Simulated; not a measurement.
**Bi2Se3 (R-3m): from the listed cell to zero pressure**

Aim: the volume at which the pressure of Bi2Se3 (R-3m) vanishes.

Program: an electronic-structure code. Level of theory: DFT PBE, scalar-relativistic, plane waves, PAW. These are calculated values, not measurements.

## Step 1: The structure to begin with

Symmetry: R-3m, No. 166, trigonal system. The conventional cell has a = 4.143 Å, b = 4.143 Å, c = 28.636 Å, α = 90.00°, β = 90.00°, γ = 120.00°. Bi (site symmetry 3m) has 6 Se at 2.85 to 3.07 Å as nearest neighbours. Se (site symmetry -3m) is surrounded by 6 Bi at 3.07 Å. Around Se (site symmetry 3m) lie 3 Bi at 2.85 Å.

Coordinates:

```
CELL_PARAMETERS angstrom
2.07150 1.19598 9.54533
-2.07150 1.19598 9.54533
0.00000 -2.39196 9.54533
ATOMIC_POSITIONS crystal
Bi 0.40080 0.40080 0.40080
Bi 0.59920 0.59920 0.59920
Se 0.00000 0.00000 0.00000
Se 0.21170 0.21170 0.21170
Se 0.78830 0.78830 0.78830
```

## Step 2: First run, at the start cell

Input file input.yaml:

```yaml
crystal:
  lattice:
    - [2.0715, 1.1959810826, 9.5453333333]
    - [-2.0715, 1.1959810826, 9.5453333333]
    - [0.0, -2.3919621653, 9.5453333333]
  atoms:
    - { symbol: Bi, position: [0.4008, 0.4008, 0.4008] }
    - { symbol: Bi, position: [0.5992, 0.5992, 0.5992] }
    - { symbol: Se, position: [0.0, 0.0, 0.0] }
    - { symbol: Se, position: [0.2117, 0.2117, 0.2117] }
    - { symbol: Se, position: [0.7883, 0.7883, 0.7883] }
basis:
  ecutwfc: 420
  ecutrho_ratio: 4
kpoints:
  mp_grid: { grid: [8, 8, 8] }
hamiltonian:
  xc: pbe
  pseudopotentials: { kind: paw, frozen_core: stored }
scf:
  occupations: { method: gaussian, width: 0.05 }
output:
  forces: true
  stress: true
  eigenvalues: true
relax:
  f_tol: 0.01
  max_steps: 60
  cell: { stress_tol: 0.04 }
```

The run is started by

```console
$ dft run input.yaml --threads 1 --pin off --max-ram 2560MiB --backend cpu --events-out ev --progress --plain --runs-dir out
```

The runs that follow: The same volume, run 2.

Q: Predict the outcome of this session. Wanted: volume; pressure; conventional cell; gap on the mesh.

As calculated:

| quantity | value |
| --- | --- |
| volume | 31.766 Å³/atom |
| pressure | 0.00 GPa |
| conventional cell | a = 4.189 Å, b = 4.189 Å, c = 31.347 Å, α = 90.00°, β = 90.00°, γ = 120.00° |
| gap on the mesh | 0.72 eV |

**Reading.** The volume went from 28.38 to 31.77 Å³/atom (+11.9 %), where 0.00 GPa is left. Measured lattice constant a of Bi2Se3: 4.1355 Å (quoted in “Evidence for a direct band gap in the topological insulator Bi2Se3 from theory and experiment”, 2012, arxiv:1210.4477). This calculation gives 4.189 Å (+1.3 %). 4 values of this kind are on record (4.1265 to 4.1375 Å); this one was drawn at random among those near their median, those with a stated uncertainty first. The calculation has no thermal expansion or zero-point motion. Spin–orbit coupling is left out, though the cell holds Bi; in elements this heavy it can shift levels and gaps by tenths of an eV. No dispersion term is included, so distances between weakly bound layers or units are the least certain numbers.

These are semilocal Kohn-Sham gaps, which aren't the measured quantity. Such gaps usually fall short of the measured ones; spin-orbit coupling, left out here, narrows gaps with Bi, so the two errors partly cancel.

**Sources of the measured values.**

From “Evidence for a direct band gap in the topological insulator Bi2Se3 from theory and experiment”, 2012, arxiv:1210.4477, for a bulk crystal of Bi2Se3: lattice constant a 4.1355 ± 0.0005 Å.

Time and hardware: of two timed runs behind this (PBE cell relaxation; inputs of 5 atoms), the shorter needed 60 s of wall time and the longer 5.2 min, on one thread of Intel Xeon Platinum 8375C (Ice Lake). The hosts were shared, and the program was a development build.
